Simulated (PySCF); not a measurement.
**Sm⁴⁷⁺, Sm⁴⁸⁺, Sm⁴⁹⁺: ionisation energies in even-tempered 16s10p4d4f**

Aim: the ionisation energy of samarium from differences of total energies, at each level of theory, and how far each lands from the tabulated value where there is one.

Method: unrestricted determinants in a Gaussian basis, no spin-orbit coupling in the energies. Code: PySCF 2.14.0.

### 1 What is computed

- Element: samarium (Z = 62)
- Basis: an uncontracted even-tempered set (16 s from 10 bohr⁻², ratio 2.5; 10 p from 14 bohr⁻², ratio 2.5; 4 d from 54 bohr⁻², ratio 2.7; 4 f from 80 bohr⁻², ratio 2.7)
- Hamiltonian: no relativity, point nucleus
- State 1: Sm⁴⁷⁺: [Ne] 3s2 3p3, high-spin 4S determinant
- State 2: Sm⁴⁸⁺: [Ne] 3s2 3p2, high-spin 3P determinant
- State 3: Sm⁴⁹⁺: [Ne] 3s2 3p1, 2P determinant
- Needed too, but not shown: Sm⁵⁰⁺ [Ne] 3s2 (1S)
- Methods: UHF, LDA, PBE, PBE0, r2SCAN, PBEsol, BLYP, MP2
- Core shells frozen in the correlated runs: outer shells: 1s2 (for Sm⁴⁷⁺)

Outer shells as boxes (Hund's rule):

Sm47+ [Ne] 3s2 3p3
```
[Ne] core
3s [↑↓]
3p [↑ ][↑ ][↑ ]
```

Sm48+ [Ne] 3s2 3p2
```
[Ne] core
3s [↑↓]
3p [↑ ][↑ ][  ]
```

Sm49+ [Ne] 3s2 3p1
```
[Ne] core
3s [↑↓]
3p [↑ ][  ][  ]
```

One driver process ran all states and methods and kept the integrals in memory. Each run is shown as a PySCF script that sums up its settings (the driver passes frozen orbitals as a list and adds second-order terms of double hybrids); the logs are those of the runs themselves. The driver starts from symmetry-adapted Hartree-Fock orbitals, holds the occupation by maximum overlap and uses a logarithmic radial grid for functionals, so a plain start would take other cycles.

The integrals over 94 functions and the set-up took 0.2 s of CPU time.

### 2 Sm⁴⁷⁺, method by method

Level: UHF.

The input, input.py:

```python
from pyscf import gto, scf, dft, mp, cc
mol = gto.M(atom="Sm 0 0 0", charge=47, spin=3, symmetry="D2h",
            basis=gto.etbs([(0, 16, 10, 2.5), (1, 10, 14, 2.5), (2, 4, 54, 2.7), (3, 4, 80, 2.7)]))
mf = scf.UHF(mol)
mf.irrep_nelec = {'Ag': (3, 3), 'B1u': (2, 1), 'B2u': (2, 1), 'B3u': (2, 1)}
mf.kernel()
```

The program printed:

```text
damping factor = 0
level_shift factor = 0
DIIS = <class 'pyscf.scf.diis.CDIIS'>
diis_start_cycle = 1
diis_space = 10
diis_damp = 0
SCF conv_tol = 1e-09
SCF conv_tol_grad = None
number electrons alpha = 9  beta = 6
cycle= 1 E= -7926.27554051561  delta_E= 8.19e-12  |g|= 2.4e-07  |ddm|= 4.6e-07
converged SCF energy = -7926.27554051561  <S^2> = 3.7500502  2S+1 = 4.0000251
```

It used 2.8 s of CPU time after the integrals (shared host).

The occupied shells:

```csv
shell,electrons,mean orbital energy (eV),spread (eV),rms radius (bohr)
1s α,1,-47643.2,0,0.0283
1s β,1,-47625.7,0,0.0283
2s α,1,-10124.4,0,0.111
2s β,1,-10113.0,0,0.111
2p α,3,-9789.5,0,0.0958
2p β,3,-9769.0,0,0.0958
3s α,1,-4082.0,0,0.263
3s β,1,-4017.0,0,0.263
3p α,3,-3944.8,0,0.251
```

⟨S²⟩ = 3.750, ⟨L²⟩ = 0.00.

Spin-orbit constants on these orbitals (cm⁻¹; bare nucleus, screened nucleus, mean field): 3p 631900, 611500, 602100.

A non-relativistic calculation at this Z misses sizeable relativistic shifts. The p, d and f levels are scalar averages; spin-orbit coupling splits them strongly at this Z. Spin-orbit coupling is strong in this species (close to jj coupling), so the high-spin LS determinant is a model state, not a physical level.

Level: LDA.

Changes to input.py:

```diff
@@ -3,3 +3,3 @@
             basis=gto.etbs([(0, 16, 10, 2.5), (1, 10, 14, 2.5), (2, 4, 54, 2.7), (3, 4, 80, 2.7)]))
-mf = scf.UHF(mol)
+mf = dft.UKS(mol, xc="LDA,VWN")
 mf.irrep_nelec = {'Ag': (3, 3), 'B1u': (2, 1), 'B2u': (2, 1), 'B3u': (2, 1)}
```

The program printed:

```text
damping factor = 0
level_shift factor = 0
DIIS = <class 'pyscf.scf.diis.CDIIS'>
diis_start_cycle = 1
diis_space = 10
diis_damp = 0
SCF conv_tol = 1e-09
SCF conv_tol_grad = None
number electrons alpha = 9  beta = 6
XC functionals = LDA,VWN
    P. A. M. Dirac.,  Math. Proc. Cambridge Philos. Soc. 26, 376 (1930)
    F. Bloch.,  Z. Phys. 57, 545 (1929)
    S. H. Vosko, L. Wilk, and M. Nusair.,  Can. J. Phys. 58, 1200 (1980)
cycle= 1 E= -7919.71556196937  delta_E= -0.0148  |g|= 0.0488  |ddm|= 0.0399
cycle= 2 E= -7919.71556596033  delta_E= -3.99e-06  |g|= 0.00286  |ddm|= 0.000512
cycle= 3 E= -7919.71556598112  delta_E= -2.08e-08  |g|= 4.72e-05  |ddm|= 4.54e-05
cycle= 4 E= -7919.71556598112  delta_E= -3.64e-12  |g|= 3.9e-07  |ddm|= 1.35e-06
converged SCF energy = -7919.71556598112  <S^2> = 3.7500076  2S+1 = 4.0000038
```

It used 0.31 s of CPU time after the integrals (shared host).

Level: PBE.

The input, input.py:

```python
from pyscf import gto, scf, dft, mp, cc
mol = gto.M(atom="Sm 0 0 0", charge=47, spin=3, symmetry="D2h",
            basis=gto.etbs([(0, 16, 10, 2.5), (1, 10, 14, 2.5), (2, 4, 54, 2.7), (3, 4, 80, 2.7)]))
mf = dft.UKS(mol, xc="PBE")
mf.irrep_nelec = {'Ag': (3, 3), 'B1u': (2, 1), 'B2u': (2, 1), 'B3u': (2, 1)}
mf.kernel()
```

The program printed:

```text
damping factor = 0
level_shift factor = 0
DIIS = <class 'pyscf.scf.diis.CDIIS'>
diis_start_cycle = 1
diis_space = 10
diis_damp = 0
SCF conv_tol = 1e-09
SCF conv_tol_grad = None
number electrons alpha = 9  beta = 6
XC functionals = PBE
    J. P. Perdew, K. Burke, and M. Ernzerhof.,  Phys. Rev. Lett. 77, 3865 (1996)
    J. P. Perdew, K. Burke, and M. Ernzerhof.,  Phys. Rev. Lett. 78, 1396 (1997)
    J. P. Perdew, K. Burke, and M. Ernzerhof.,  Phys. Rev. Lett. 77, 3865 (1996)
    J. P. Perdew, K. Burke, and M. Ernzerhof.,  Phys. Rev. Lett. 78, 1396 (1997)
cycle= 1 E= -7926.37653338591  delta_E= -0.00818  |g|= 0.0111  |ddm|= 0.0271
cycle= 2 E= -7926.37653365811  delta_E= -2.72e-07  |g|= 0.000327  |ddm|= 0.000493
cycle= 3 E= -7926.37653365829  delta_E= -1.77e-10  |g|= 1.06e-05  |ddm|= 5.33e-06
converged SCF energy = -7926.37653365829  <S^2> = 3.7500128  2S+1 = 4.0000064
```

It used 0.35 s of CPU time after the integrals (shared host).

Level: PBE0.

Changes to input.py:

```diff
@@ -3,3 +3,3 @@
             basis=gto.etbs([(0, 16, 10, 2.5), (1, 10, 14, 2.5), (2, 4, 54, 2.7), (3, 4, 80, 2.7)]))
-mf = dft.UKS(mol, xc="PBE")
+mf = dft.UKS(mol, xc="PBE0")
 mf.irrep_nelec = {'Ag': (3, 3), 'B1u': (2, 1), 'B2u': (2, 1), 'B3u': (2, 1)}
```

The program printed:

```text
damping factor = 0
level_shift factor = 0
DIIS = <class 'pyscf.scf.diis.CDIIS'>
diis_start_cycle = 1
diis_space = 10
diis_damp = 0
SCF conv_tol = 1e-09
SCF conv_tol_grad = None
number electrons alpha = 9  beta = 6
XC functionals = PBE0
    C. Adamo and V. Barone.,  J. Chem. Phys. 110, 6158 (1999)
    M. Ernzerhof and G. E. Scuseria.,  J. Chem. Phys. 110, 5029 (1999)
cycle= 1 E= -7926.51351513486  delta_E= -0.00455  |g|= 0.00987  |ddm|= 0.0199
cycle= 2 E= -7926.51351533397  delta_E= -1.99e-07  |g|= 0.0002  |ddm|= 0.000399
cycle= 3 E= -7926.51351533406  delta_E= -8.64e-11  |g|= 9.74e-06  |ddm|= 4.25e-06
converged SCF energy = -7926.51351533406  <S^2> = 3.7500188  2S+1 = 4.0000094
```

It used 0.7 s of CPU time after the integrals (shared host).

Level: r2SCAN.

Changes to input.py:

```diff
@@ -3,3 +3,3 @@
             basis=gto.etbs([(0, 16, 10, 2.5), (1, 10, 14, 2.5), (2, 4, 54, 2.7), (3, 4, 80, 2.7)]))
-mf = dft.UKS(mol, xc="PBE0")
+mf = dft.UKS(mol, xc="R2SCAN")
 mf.irrep_nelec = {'Ag': (3, 3), 'B1u': (2, 1), 'B2u': (2, 1), 'B3u': (2, 1)}
```

The program printed:

```text
damping factor = 0
level_shift factor = 0
DIIS = <class 'pyscf.scf.diis.CDIIS'>
diis_start_cycle = 1
diis_space = 10
diis_damp = 0
SCF conv_tol = 1e-09
SCF conv_tol_grad = None
number electrons alpha = 9  beta = 6
XC functionals = R2SCAN
    J. W. Furness, A. D. Kaplan, J. Ning, J. P. Perdew, and J. Sun.,  J. Phys. Chem. Lett. 11, 8208-8215 (2020)
    J. W. Furness, A. D. Kaplan, J. Ning, J. P. Perdew, and J. Sun.,  J. Phys. Chem. Lett. 11, 9248-9248 (2020)
    J. W. Furness, A. D. Kaplan, J. Ning, J. P. Perdew, and J. Sun.,  J. Phys. Chem. Lett. 11, 8208-8215 (2020)
    J. W. Furness, A. D. Kaplan, J. Ning, J. P. Perdew, and J. Sun.,  J. Phys. Chem. Lett. 11, 9248-9248 (2020)
cycle= 1 E= -7926.83508912769  delta_E= -0.00394  |g|= 0.00797  |ddm|= 0.023
cycle= 2 E= -7926.83508919386  delta_E= -6.62e-08  |g|= 0.000202  |ddm|= 0.000117
cycle= 3 E= -7926.83508919399  delta_E= -1.35e-10  |g|= 1.4e-05  |ddm|= 5.58e-06
converged SCF energy = -7926.83508919399  <S^2> = 3.7500337  2S+1 = 4.0000168
```

CPU time 0.74 s on a shared host, the integrals not counted.

Level: PBEsol.

Changes to input.py:

```diff
@@ -3,3 +3,3 @@
             basis=gto.etbs([(0, 16, 10, 2.5), (1, 10, 14, 2.5), (2, 4, 54, 2.7), (3, 4, 80, 2.7)]))
-mf = dft.UKS(mol, xc="R2SCAN")
+mf = dft.UKS(mol, xc="PBEsol")
 mf.irrep_nelec = {'Ag': (3, 3), 'B1u': (2, 1), 'B2u': (2, 1), 'B3u': (2, 1)}
```

The program printed:

```text
damping factor = 0
level_shift factor = 0
DIIS = <class 'pyscf.scf.diis.CDIIS'>
diis_start_cycle = 1
diis_space = 10
diis_damp = 0
SCF conv_tol = 1e-09
SCF conv_tol_grad = None
number electrons alpha = 9  beta = 6
XC functionals = PBEsol
    J. P. Perdew, A. Ruzsinszky, G. I. Csonka, O. A. Vydrov, G. E. Scuseria, L. A. Constantin, X. Zhou, and K. Burke.,  Phys. Rev. Lett. 100, 136406 (2008)
    J. P. Perdew, A. Ruzsinszky, G. I. Csonka, O. A. Vydrov, G. E. Scuseria, L. A. Constantin, X. Zhou, and K. Burke.,  Phys. Rev. Lett. 100, 136406 (2008)
cycle= 1 E= -7923.3693265794  delta_E= -0.00948  |g|= 0.0259  |ddm|= 0.03
cycle= 2 E= -7923.36932766819  delta_E= -1.09e-06  |g|= 0.00138  |ddm|= 0.000371
cycle= 3 E= -7923.36932767268  delta_E= -4.49e-09  |g|= 2.62e-05  |ddm|= 1.9e-05
cycle= 4 E= -7923.36932767269  delta_E= -1.64e-11  |g|= 3.69e-07  |ddm|= 7.93e-07
converged SCF energy = -7923.36932767269  <S^2> = 3.7500112  2S+1 = 4.0000056
```

It used 0.46 s of CPU time after the integrals (shared host).

Level: BLYP.

Changes to input.py:

```diff
@@ -3,3 +3,3 @@
             basis=gto.etbs([(0, 16, 10, 2.5), (1, 10, 14, 2.5), (2, 4, 54, 2.7), (3, 4, 80, 2.7)]))
-mf = dft.UKS(mol, xc="PBEsol")
+mf = dft.UKS(mol, xc="BLYP")
 mf.irrep_nelec = {'Ag': (3, 3), 'B1u': (2, 1), 'B2u': (2, 1), 'B3u': (2, 1)}
```

The program printed:

```text
damping factor = 0
level_shift factor = 0
DIIS = <class 'pyscf.scf.diis.CDIIS'>
diis_start_cycle = 1
diis_space = 10
diis_damp = 0
SCF conv_tol = 1e-09
SCF conv_tol_grad = None
number electrons alpha = 9  beta = 6
XC functionals = BLYP
    A. D. Becke.,  Phys. Rev. A 38, 3098 (1988)
    C. Lee, W. Yang, and R. G. Parr.,  Phys. Rev. B 37, 785 (1988)
    B. Miehlich, A. Savin, H. Stoll, and H. Preuss.,  Chem. Phys. Lett. 157, 200 (1989)
cycle= 1 E= -7927.16561647038  delta_E= -0.00904  |g|= 0.0087  |ddm|= 0.0296
cycle= 2 E= -7927.16561676417  delta_E= -2.94e-07  |g|= 0.00021  |ddm|= 0.000562
cycle= 3 E= -7927.16561676445  delta_E= -2.86e-10  |g|= 1.75e-05  |ddm|= 1.25e-05
converged SCF energy = -7927.16561676445  <S^2> = 3.7500104  2S+1 = 4.0000052
```

CPU time 0.36 s on a shared host, the integrals not counted.

Level: MP2 (outer shells).

The input, input.py:

```python
from pyscf import gto, scf, dft, mp, cc
mol = gto.M(atom="Sm 0 0 0", charge=47, spin=3, symmetry="D2h",
            basis=gto.etbs([(0, 16, 10, 2.5), (1, 10, 14, 2.5), (2, 4, 54, 2.7), (3, 4, 80, 2.7)]))
mf = scf.UHF(mol)
mf.irrep_nelec = {'Ag': (3, 3), 'B1u': (2, 1), 'B2u': (2, 1), 'B3u': (2, 1)}
mf.kernel()
mp.UMP2(mf, frozen=1).kernel()
```

The driver printed no log here.

It used 0.54 s of CPU time after the integrals (shared host).

With 13 electrons correlated, the MP2 correlation energy is -0.50393 hartree (-0.13684 same spin, -0.36709 opposite spin); the SCS form gives -0.48612. Largest pairs of shells: 2p-2p -0.1919, 3s-3p -0.0947, 2p-3p -0.0650, 2s-2p -0.0546, 2p-3s -0.0355.

Radial density 4πr²ρ of Sm⁴⁷⁺ at UHF:

```csv
r (bohr),density,spin density
0.000420,0.357,0.000
0.000706,0.976,0.000
0.00119,2.60,0.000
0.00200,6.66,0.001
0.00336,15.9,0.003
0.00565,33.9,0.021
0.00951,59.7,0.123
0.0160,77.8,0.646
0.0269,71.0,2.537
0.0453,74.7,5.725
0.0761,93.8,3.291
0.128,42.2,1.930
0.215,29.6,16.409
0.362,6.96,3.874
0.609,0.0613,0.024
```

[end of part 1 of 3]
